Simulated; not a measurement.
# HfWO6: what a guessed cell relaxes into, part 3 of 4

Where does this trial cell of HfWO6 go when cell and atoms are let free?

DFT PBE, scalar-relativistic, plane waves, PAW. Earlier steps stand in the parts before.

## 4. Coarse relaxation, continued

The end of the coarse run is made exact in the group found at a tolerance of 0.06 Å and reduced to its primitive cell.

The input, input.yaml:

```yaml
crystal:
  lattice:
    - [5.5716214166, 0.0, 0.0]
    - [-2.7858107083, 4.8251656871, 0.0]
    - [0.0, 0.0, 9.3595617227]
  atoms:
    - { symbol: Hf, position: [0.6666666667, 0.3333333333, 0.75] }
    - { symbol: Hf, position: [0.3333333333, 0.6666666667, 0.25] }
    - { symbol: W, position: [0.0, 0.0, 0.0] }
    - { symbol: W, position: [0.0, 0.0, 0.5] }
    - { symbol: O, position: [0.3245490887, 0.1622745443, 0.8829554514], spin: 0.34 }
    - { symbol: O, position: [0.8377254557, 0.1622745443, 0.8829554514], spin: 0.34 }
    - { symbol: O, position: [0.8377254557, 0.6754509113, 0.8829554514], spin: 0.34 }
    - { symbol: O, position: [0.3245490887, 0.1622745443, 0.6170445486], spin: 0.34 }
    - { symbol: O, position: [0.8377254557, 0.1622745443, 0.6170445486], spin: 0.34 }
    - { symbol: O, position: [0.8377254557, 0.6754509113, 0.6170445486], spin: 0.34 }
    - { symbol: O, position: [0.1622745443, 0.3245490887, 0.1170445486], spin: 0.34 }
    - { symbol: O, position: [0.1622745443, 0.8377254557, 0.1170445486], spin: 0.34 }
    - { symbol: O, position: [0.6754509113, 0.8377254557, 0.1170445486], spin: 0.34 }
    - { symbol: O, position: [0.1622745443, 0.3245490887, 0.3829554514], spin: 0.34 }
    - { symbol: O, position: [0.1622745443, 0.8377254557, 0.3829554514], spin: 0.34 }
    - { symbol: O, position: [0.6754509113, 0.8377254557, 0.3829554514], spin: 0.34 }
basis:
  ecutwfc: 420
kpoints:
  mp_grid: { grid: [6, 6, 2] }
hamiltonian:
  xc: pbe
scf:
  occupations: { method: gaussian, width: 0.1 }
  lower_state_search: "off"
output:
  forces: true
  stress: true
  eigenvalues: true
  populations: true
magnetization:
  spin_polarized: true
relax:
  adjacent_minimum: "off"
  f_tol: 0.04
  max_steps: 70
  cell: { stress_tol: 0.4 }
```

The run is started by

```bash
dft run input.yaml --threads 1 --pin off --max-ram 2560MiB --backend cpu --events-out ev --progress --plain --runs-dir out
```

Output:

```text
Warning: RAYON_NUM_THREADS=1 ignored (pool sized by the plan → 1); use --threads N
Engine: dft, aarch64-unknown-linux-gnu
Pseudopotentials: kind: paw
Pseudopotential: Hf, paw, valence charge 26, recommended cutoff 420 eV (normal), Hf.paw
Pseudopotential: W, paw, valence charge 14, recommended cutoff 420 eV (normal), W.paw
Pseudopotential: O, paw, valence charge 6, recommended cutoff 420 eV (normal), O.paw
Functional definition: PBE
  parameter kappa = 0.804
  parameter beta = 0.06672455060314922
  exchange = pbe_x(kappa = kappa, mu = beta*pi^2/3)
  correlation = pbe_c(beta = beta)
Crystal: 16 atoms, lattice volume = 251.622 Å³
Basis set: ecut = 420 eV, 4891 PW (Γ), exchange–correlation on 80×80×128 points (8 copies of the dense FFT grid, shifted against one another)
Bands: 95, of which v1, the nominal top of the filled ones, is band 76 counted from 1 (75 counted from 0)
Symmetry: 24 space group operations
Space group: P63/mmc (ITA 194), of the structure as read, at distance tolerance 6.3e-5 Å
Magnetic group: BNS 194.263 (UNI 1493), of the structure as read, at distance tolerance 6.3e-5 Å
k-points: 14 of 72
Non-local potential: Hf, projectors of the file, l = 0: 3, l = 1: 2, l = 2: 2, l = 3: 3
Non-local potential: W, projectors of the file, l = 0: 3, l = 1: 2, l = 2: 2, l = 3: 1
Non-local potential: O, projectors of the file, l = 0: 2, l = 1: 2, l = 2: 1
PAW form: soft (Blöchl's): semilocal exchange-correlation on the pseudo side does not see the compensation charge
PAW one-centre angular grid: Hf, 590 points (default); XC on 64 Gauss nodes
PAW one-centre angular grid: W, 590 points (default); XC on 64 Gauss nodes
PAW one-centre angular grid: O, 110 points (default); XC on 64 Gauss nodes
Initial density: superposition of atomic densities (chi_scale 0.1, normalization cell, long waves kept (reshape's long-wave potential 0.06 eV rms))
Starting moments: Σ|m| = 4.08 μB on 12 of 16 sites
Initial wavefunctions: pseudopotential atomic-orbital guess
Functional: x = pbe(κ = 0.804, μ = 0.2195149727645171), c = pbe(β = 0.06672455060314922)
SCF iter   1: F=—  HF=-59049.409534 eV  |F-HF|=—  |Δ(HF+E_count)|=         —  Δρ=6.46e-2 (↑6.01e-2 ↓6.46e-2)  dr2=1.07e2  dr2_m=1.91e-1  M=2.696 μB ∫|m|=3.359 μB  β_m=0.30  ethr=3.10e-3  ⟨swp⟩=5.2  Hψ=10096  notcnv=0  defer=30
preconditioner: auto → none  [metal: Δε(μ)=0.044 eV  Ē_g=14.022 eV  σ=0.100 eV  W_gap=0.24  n_scr=66 (ndim 8)  ℏωp=25.6 eV  f_vac=0.190  D(μ)=9.13/eV (n_scr^D=66)  sad-step TF]
SCF iter   2: F=—  HF=-59035.777323 eV  |F-HF|=—  |Δ(HF+E_count)|=    1.36e1  Δρ=4.20e-2 (↑3.86e-2 ↓4.20e-2)  dr2=4.31e1  dr2_m=1.03e-1  M=2.806 μB ∫|m|=3.381 μB  β_m=0.30  ethr=3.10e-3  ⟨swp⟩=3.0  Hψ=5552  notcnv=0  defer=316
SCF iter   3: F=—  HF=-59026.084682 eV  |F-HF|=—  |Δ(HF+E_count)|=    9.69e0  Δρ=1.92e-2 (↑1.90e-2 ↓1.92e-2)  dr2=4.34e0  dr2_m=4.72e-2  M=2.730 μB ∫|m|=3.321 μB  β_m=0.30  ethr=3.10e-3  ⟨swp⟩=4.8  Hψ=9123  notcnv=0  defer=311
SCF iter   4: F=—  HF=-59025.181309 eV  |F-HF|=—  |Δ(HF+E_count)|=   9.03e-1  Δρ=1.01e-2 (↑8.60e-3 ↓1.01e-2)  dr2=1.16e0  dr2_m=2.77e-2  M=2.850 μB ∫|m|=3.397 μB  β_m=1.00  ethr=2.86e-3  ⟨swp⟩=2.0  Hψ=3508  notcnv=0  defer=311
SCF iter   5: F=—  HF=-59025.099526 eV  |F-HF|=—  |Δ(HF+E_count)|=   8.18e-2  Δρ=5.38e-3 (↑5.38e-3 ↓4.19e-3)  dr2=2.00e-1  dr2_m=7.64e-3  M=3.064 μB ∫|m|=3.595 μB  β_m=1.00  ethr=7.66e-4  ⟨swp⟩=2.3  Hψ=5255  notcnv=0  defer=308
SCF iter   6: F=—  HF=-59025.152842 eV  |F-HF|=—  |Δ(HF+E_count)|=   5.33e-2  Δρ=3.40e-3 (↑3.40e-3 ↓2.57e-3)  dr2=7.46e-2  dr2_m=4.35e-3  M=3.209 μB ∫|m|=3.764 μB  β_m=1.00  ethr=1.31e-4  ⟨swp⟩=2.0  Hψ=3748  notcnv=0  defer=308
SCF iter   7: F=—  HF=-59025.164062 eV  |F-HF|=—  |Δ(HF+E_count)|=   1.12e-2  Δρ=1.85e-3 (↑8.90e-4 ↓1.85e-3)  dr2=4.08e-3  dr2_m=2.37e-3  M=3.316 μB ∫|m|=3.905 μB  β_m=1.00  ethr=4.91e-5  ⟨swp⟩=2.0  Hψ=4358  notcnv=0  defer=308
SCF iter   8: F=—  HF=-59025.167976 eV  |F-HF|=—  |Δ(HF+E_count)|=   3.91e-3  Δρ=1.18e-3 (↑1.18e-3 ↓9.80e-4)  dr2=8.06e-4  dr2_m=2.46e-3  M=3.440 μB ∫|m|=4.049 μB  β_m=1.00  ethr=2.68e-6  ⟨swp⟩=2.1  Hψ=3923  notcnv=0  defer=308
SCF iter   9: F=—  HF=-59025.171696 eV  |F-HF|=—  |Δ(HF+E_count)|=   3.72e-3  Δρ=1.07e-3 (↑1.07e-3 ↓8.81e-4)  dr2=5.50e-4  dr2_m=2.04e-3  M=3.549 μB ∫|m|=4.180 μB  β_m=1.00  ethr=5.30e-7  ⟨swp⟩=2.0  Hψ=4039  notcnv=0  defer=308
SCF iter  10: F=—  HF=-59025.174938 eV  |F-HF|=—  |Δ(HF+E_count)|=   3.24e-3  Δρ=8.58e-4 (↑7.76e-4 ↓8.58e-4)  dr2=5.05e-5  dr2_m=1.52e-3  M=3.642 μB ∫|m|=4.296 μB  β_m=1.00  ethr=3.62e-7  ⟨swp⟩=2.1  Hψ=4444  notcnv=0  defer=308
SCF iter  11: F=—  HF=-59025.178220 eV  |F-HF|=—  |Δ(HF+E_count)|=   3.28e-3  Δρ=7.23e-4 (↑7.18e-4 ↓7.23e-4)  dr2=6.21e-5  dr2_m=1.15e-3  M=3.721 μB ∫|m|=4.396 μB  β_m=1.00  ethr=3.32e-8  ⟨swp⟩=3.2  Hψ=5328  notcnv=0  defer=308
SCF iter  12: F=—  HF=-59025.180679 eV  |F-HF|=—  |Δ(HF+E_count)|=   2.46e-3  Δρ=5.95e-4 (↑5.83e-4 ↓5.95e-4)  dr2=6.12e-5  dr2_m=7.54e-4  M=3.784 μB ∫|m|=4.477 μB  β_m=0.30  ethr=3.32e-8  ⟨swp⟩=3.0  Hψ=4505  notcnv=0  defer=308
Mixer restart at iter 12: flushing history
spin-set hold released at iteration 12 (site moments contracting): the magnetisation degrees of freedom join the quasi-Newton model from the next iteration; the mixer history was flushed
SCF iter  13: F=—  HF=-59025.183025 eV  |F-HF|=—  |Δ(HF+E_count)|=   2.35e-3  Δρ=6.70e-4 (↑6.37e-4 ↓6.70e-4)  dr2=3.87e-5  dr2_m=9.55e-4  M=3.810 μB ∫|m|=4.512 μB  β_m=0.39  ethr=3.32e-8  ⟨swp⟩=2.0  Hψ=4051  notcnv=0  defer=308
SCF iter  14: F=—  HF=-59025.186586 eV  |F-HF|=—  |Δ(HF+E_count)|=   3.56e-3  Δρ=6.00e-4 (↑6.00e-4 ↓4.92e-4)  dr2=1.34e-4  dr2_m=6.64e-4  M=3.887 μB ∫|m|=4.621 μB  β_m=0.72  ethr=2.55e-8  ⟨swp⟩=3.0  Hψ=5195  notcnv=0  defer=308
SCF iter  15: F=—  HF=-59025.188118 eV  |F-HF|=—  |Δ(HF+E_count)|=   1.53e-3  Δρ=5.16e-4 (↑4.46e-4 ↓5.16e-4)  dr2=3.76e-3  dr2_m=6.79e-6  M=3.942 μB ∫|m|=4.717 μB  β_m=0.50  ethr=2.55e-8  ⟨swp⟩=3.8  Hψ=6093  notcnv=0  defer=308  recentre
SCF iter  16: F=—  HF=-59025.187391 eV  |F-HF|=—  |Δ(HF+E_count)|=   7.26e-4  Δρ=5.15e-5 (↑5.15e-5 ↓4.65e-5)  dr2=6.31e-6  dr2_m=4.36e-6  M=3.942 μB ∫|m|=4.716 μB  β_m=0.51  ethr=2.55e-8  ⟨swp⟩=3.8  Hψ=6130  notcnv=0  defer=308
SCF iter  17: F=—  HF=-59025.187654 eV  |F-HF|=—  |Δ(HF+E_count)|=   2.62e-4  Δρ=2.80e-5 (↑2.45e-5 ↓2.80e-5)  dr2=1.86e-6  dr2_m=1.19e-6  M=3.940 μB ∫|m|=4.714 μB  β_m=0.51  ethr=4.15e-9  ⟨swp⟩=2.0  Hψ=4431  notcnv=0  defer=308
SCF iter  18: F=—  HF=-59025.187654 eV  |F-HF|=—  |Δ(HF+E_count)|=   3.89e-7  Δρ=1.64e-5 (↑1.19e-5 ↓1.64e-5)  dr2=1.00e-7  dr2_m=4.22e-7  M=3.941 μB ∫|m|=4.714 μB  β_m=0.63  ethr=6.58e-11  ⟨swp⟩=12.3  Hψ=15302  notcnv=0
iter 19 did not close the SCF: its close was put off for a magnetic moment that had not settled (scf_convergence_deferred on its scf_iter line)
SCF iter  19: F=-59025.187655 eV  HF=-59025.187655 eV  |F-HF|=4.26e-8  |Δ(HF+E_count)|=   4.71e-7  Δρ=6.07e-6 (↑4.43e-6 ↓6.07e-6)  dr2=1.55e-8  dr2_m=5.60e-8  M=3.941 μB ∫|m|=4.716 μB  β_m=0.75  ethr=6.58e-11  ⟨swp⟩=5.0  Hψ=8886  notcnv=0
SCF iter  20: F=-59025.187655 eV  HF=-59025.187655 eV  |F-HF|=1.35e-9  |Δ(HF+E_count)|=   6.14e-8  Δρ=1.04e-6 (↑8.87e-7 ↓1.04e-6)  dr2=3.00e-10  dr2_m=1.95e-9  M=3.941 μB ∫|m|=4.716 μB  ethr=1.02e-11  ⟨swp⟩=2.0  Hψ=7906  notcnv=0
SCF 1 converged in 20 iterations: F = -59025.187655 eV  dr2 = 3.00e-10
relax step   1: F+E_penalty+E_count = -59025.18765458 eV  Δ(F+E_penalty+E_count) = +0.000e0 eV  max|allowed force component| = 4.013e-2 eV/Å  Δτ_max = 0.0000 Å  P = +0.225 GPa  Ω = 251.622 Å³  (20 SCF iters, dr2 threshold 1.00e-7 eV, accepted)
[... 17 lines left out ...]
relax step   2: F+E_penalty+E_count = -59025.18900625 eV  Δ(F+E_penalty+E_count) = -1.352e-3 eV  max|allowed force component| = 1.098e-2 eV/Å  Δτ_max = 0.0061 Å  P = -0.013 GPa  Ω = 251.877 Å³  energy of the carried Pulay correction = -9.485e-4 eV  (8 SCF iters, dr2 threshold 4.05e-7 eV, accepted)
[... 9 lines left out ...]
relax step   3: F+E_penalty+E_count = -59025.19032845 eV  Δ(F+E_penalty+E_count) = -1.322e-3 eV  max|allowed force component| = 1.093e-2 eV/Å  Δτ_max = 0.0000 Å  P = -0.006 GPa  Ω = 251.877 Å³  stress off target by 8.53e-2 GPa  SCF on the basis re-selected at this cell (its energy is not comparable with the rows above)  (5 SCF iters)
basis re-selected at this cell: Δ(F+E_penalty+E_count) = -1.322e-3 eV, ΔP = +0.007 GPa vs the last step (what re-selecting the basis moved, of the pressure what is left beyond the Pulay correction that the steps carried, after the strain that the cell walked since its last selection, with what the two solves' SCF thresholds leave and, on support functions, any second-order correction that the steps lacked; it is no measure of the basis error at this ecutwfc). This SCF's stress stands 8.53e-2 GPa from its target on what of the cell is left free (relax.cell.stress_tol is 4.00e-1 GPa) and its largest allowed force component is 1.09e-2 eV/Å (relax.f_tol is 4.00e-2 eV/Å): within both
SCF converged after 5 iterations
Magnetization: 3.9298 μB (77.9649 up, 74.0351 down)
Absolute magnetization: 4.7109 μB (∫|ρ↑−ρ↓|, with the PAW one-centre terms)
Spin contamination: 0.0307 ħ² per cell (⟨S²⟩ above its minimum at these occupations)
Per-site moments (μB) at R_I (Å): [(-0.018873507664210795, 0.8532150794127216), (-0.018873507664210892, 0.8532150794127219), (-0.06517571678800815, 0.7885946637143977), (-0.06517571678800822, 0.7885946637143977), (0.3152277332255059, 0.7885946637143979), (0.3152277332255062, 0.7885946637143979), (0.3152277332255062, 0.788594663714398), (0.31522773322550623, 0.7885946637143977), (0.31522773322550607, 0.7885946637143977), (0.3152277332255062, 0.7885946637143979), (0.3152277332255062, 0.7885946637143977), (0.31522773322550623, 0.7885946637143978), (0.3152277332255058, 0.7885946637143977), (0.315227733225506, 0.7885946637143977), (0.315227733225506, 0.7885946637143978), (0.31522773322550623, 0.7885946637143977)]
Free energy (F): -59025.190328 eV
Harris-Foulkes:  -59025.190328 eV  (|F-HF|=1.98e-8)
Internal energy: -59025.145456 eV  (E = F + TS)
E sigma→0 (E₀):  -59025.167892 eV
Entropy (-TS):   -0.044873 eV (-2.805 meV/atom)
Fermi energy:    5.072710 eV
--- Per-component energies (eV) ---
  E_band       = -1434.207075
  E_kinetic    = 3808.364264
  E_local      = -24149.588926  (includes V_loc(G=0)·N_el)
  E_nonlocal   = -1912.788687
  E_hartree    = 10379.299803
  E_xc         = -2003.201390
  E_vxc        = -2117.193374  (∫ρ·V_xc dr)
  E_paw        = -32870.546221  (= ΣΔE_a)
  E_vpaw       = 2178.370345  (= ΣTr[D̂ρ^β])
  E_aug_tail   = 0.028806  (compensation charges beyond the density's cutoff)
  E_ewald      = -12276.713105
  E_smearing   = -0.044873  (= −TS)
  E_closure    = -0.000000  (closes the sum)
  Σ components = -59025.190328   (vs F -59025.190328, Δ=0.00e0)
--- Forces (eV/Å), atoms counted from 1 ---
  atom   1  Hf     0.00000000    -0.00000000     0.00000000
  atom   2  Hf    -0.00000000     0.00000000     0.00000000
  atom   3  W     -0.00000000     0.00000000     0.00000000
  atom   4  W     -0.00000000     0.00000000     0.00000000
  atom   5  O     -0.00946786    -0.00546627     0.00283493
  atom   6  O      0.00946786    -0.00546627     0.00283493
  atom   7  O      0.00000000     0.01093255     0.00283493
  atom   8  O     -0.00946786    -0.00546627    -0.00283493
  atom   9  O      0.00946786    -0.00546627    -0.00283493
  atom  10  O      0.00000000     0.01093255    -0.00283493
  atom  11  O      0.00000000    -0.01093255    -0.00283493
  atom  12  O     -0.00946786     0.00546627    -0.00283493
  atom  13  O      0.00946786     0.00546627    -0.00283493
  atom  14  O      0.00000000    -0.01093255     0.00283493
  atom  15  O     -0.00946786     0.00546627     0.00283493
  atom  16  O      0.00946786     0.00546627     0.00283493
  max |Σ_I F_I| component: 6.94e-18 eV/Å
--- Stress (GPa, compression-positive) ---
       -0.051547      -0.000000       0.000000
        0.000000      -0.051547       0.000000
        0.000000       0.000000       0.085327
  P = ⅓ Tr σ = -0.0059 GPa (-0.059 kbar)
--- Band table (eV; the first three rows and the last of 28) ---
  k-point 0 ↑: bands = ["-69.2340", "-69.2340", "-55.1530", "-55.1530", "-33.4733", "-33.4733", "-33.4730", "-33.4730", "-33.4467", "-33.4452", "-23.9984", "-23.9984", "-23.9971", "-23.9971", "-23.9394", "-23.9360", "-12.9160", "-12.1691", "-11.9812", "-11.9812", "-11.9714", "-11.9714", "-11.9210", "-11.3197", "-11.3197", "-11.3139", "-11.3139", "-10.9952", "-5.0534", "-5.0428", "-5.0426", "-5.0385", "-5.0319", "-5.0319", "-5.0096", "-5.0096", "-5.0096", "-5.0094", "-5.0094", "-5.0035", "-5.0035", "-4.9989", "-0.4053", "-0.1815", "-0.1815", "-0.0028", "-0.0028", "0.1400", "0.8512", "0.8512", "1.0493", "1.2406", "1.3405", "1.3405", "1.6994", "1.7436", "1.7436", "1.9926", "2.0203", "2.0203", "2.6167", "2.6968", "2.6968", "3.8401", "3.8401", "4.0181", "4.0181", "4.0337", "4.0430", "4.0430", "4.2585", "4.2585", "4.3149", "4.4613", "4.6240", "4.9449", "4.9706", "4.9706", "7.5803", "7.9855", "7.9855", "8.8030", "8.8030", "8.9067", "10.8473", "10.9533", "11.9790", "11.9790", "12.0020", "12.0020", "12.2643", "12.2643", "12.3218", "12.7338", "13.9320"]
[... 3 lines left out ...]
--- Relaxed structure (2 steps of the walk, 2 accepted, 1 SCFs on fresh bases) ---
  F+E_penalty+E_count = -59025.19032845 eV   max|allowed force component| = 1.093e-2 eV/Å   (the final SCF, on the basis selected at the relaxed cell)
  cell:  # Å, volume = 251.8771 Å³
    - [5.567924527690324, 0.0, 0.0]
    - [-2.783962263845162, 4.821964087334293, 0.0]
    - [0.0, 0.0, 9.381480526006955]
  atoms:
    - { symbol: Hf, position: [0.6666666666666667, 0.3333333333333333, 0.75] }
    - { symbol: Hf, position: [0.3333333333333333, 0.6666666666666667, 0.25] }
    - { symbol: W, position: [-8.977089143222144e-21, 1.1234869875974155e-20, 1.7375848430850547e-20] }
    - { symbol: W, position: [-8.977089143222142e-21, 1.1234869875974159e-20, 0.5] }
    - { symbol: O, position: [0.325267349422056, 0.16263367471102796, 0.8834863689661665] }
    - { symbol: O, position: [0.837366325288972, 0.16263367471102796, 0.8834863689661665] }
    - { symbol: O, position: [0.8373663252889721, 0.6747326505779441, 0.8834863689661665] }
    - { symbol: O, position: [0.325267349422056, 0.16263367471102796, 0.6165136310338334] }
    - { symbol: O, position: [0.837366325288972, 0.16263367471102796, 0.6165136310338334] }
    - { symbol: O, position: [0.8373663252889721, 0.6747326505779441, 0.6165136310338334] }
    - { symbol: O, position: [0.16263367471102796, 0.32526734942205593, 0.11651363103383336] }
    - { symbol: O, position: [0.16263367471102796, 0.837366325288972, 0.11651363103383336] }
    - { symbol: O, position: [0.6747326505779441, 0.837366325288972, 0.11651363103383336] }
    - { symbol: O, position: [0.16263367471102796, 0.32526734942205593, 0.38348636896616667] }
    - { symbol: O, position: [0.16263367471102796, 0.837366325288972, 0.38348636896616667] }
    - { symbol: O, position: [0.6747326505779441, 0.837366325288972, 0.38348636896616667] }
--- Löwdin populations: 16 sites ---
  site symbol       q [e]    m [muB]
     0     Hf     24.4684    -0.0815
     1     Hf     24.4684    -0.0815
     2      W     12.1135    -0.1739
     3      W     12.1135    -0.1739
     4      O      6.5264     0.3721
     5      O      6.5264     0.3721
     6      O      6.5264     0.3721
     7      O      6.5264     0.3721
     8      O      6.5264     0.3721
     9      O      6.5264     0.3721
    10      O      6.5264     0.3721
    11      O      6.5264     0.3721
    12      O      6.5264     0.3721
    13      O      6.5264     0.3721
    14      O      6.5264     0.3721
    15      O      6.5264     0.3721
  spilling = 0.003421 (of n_electrons = 152.000000)
```

It took 3.1 min on 1 thread of Arm Neoverse V2, shared host; peak memory 0.93 GiB.

Relaxation path:

```csv
step,E - E(step 1) (eV/cell),largest force component (eV/Å),pressure (GPa),volume (Å³)
1,0.0000,0.0401,0.22,251.62
2,-0.0014,0.0110,-0.01,251.88
3,-0.0027,0.0109,-0.01,251.88
```

Step 1 is the start. Step 3 repeats the geometry before it on a plane-wave basis chosen anew for that cell, so its energy need not be comparable with the rows above.

|  | before | after | change |
| --- | --- | --- | --- |
| a (Å) | 5.572 | 5.568 | -0.1 % |
| b (Å) | 5.572 | 5.568 | -0.1 % |
| c (Å) | 9.360 | 9.381 | +0.2 % |
| volume (Å³/atom) | 15.73 | 15.74 | +0.1 % |
| shortest distance (Å) | 1.911 | 1.912 | 0.0 % |
| space group (0.01 Å) | P6_3/mmc | P6_3/mmc | same |

Forces and stress were held to the start's 24 operations: a distortion of lower symmetry was not tested.

Per atom:

```
atom  moment in the atom's sphere (μB)  Löwdin electrons
 Hf1                             -0.02             24.47
 Hf2                             -0.02             24.47
  W3                             -0.07             12.11
  W4                             -0.07             12.11
  O5                              0.32              6.53
  O6                              0.32              6.53
  O7                              0.32              6.53
  O8                              0.32              6.53
  O9                              0.32              6.53
 O10                              0.32              6.53
 O11                              0.32              6.53
 O12                              0.32              6.53
 O13                              0.32              6.53
 O14                              0.32              6.53
 O15                              0.32              6.53
 O16                              0.32              6.53
```

The Löwdin counts miss 0.52 of the 152 electrons, which the atomic orbitals do not span, so they are no charges.

[end of part 3 of 4]
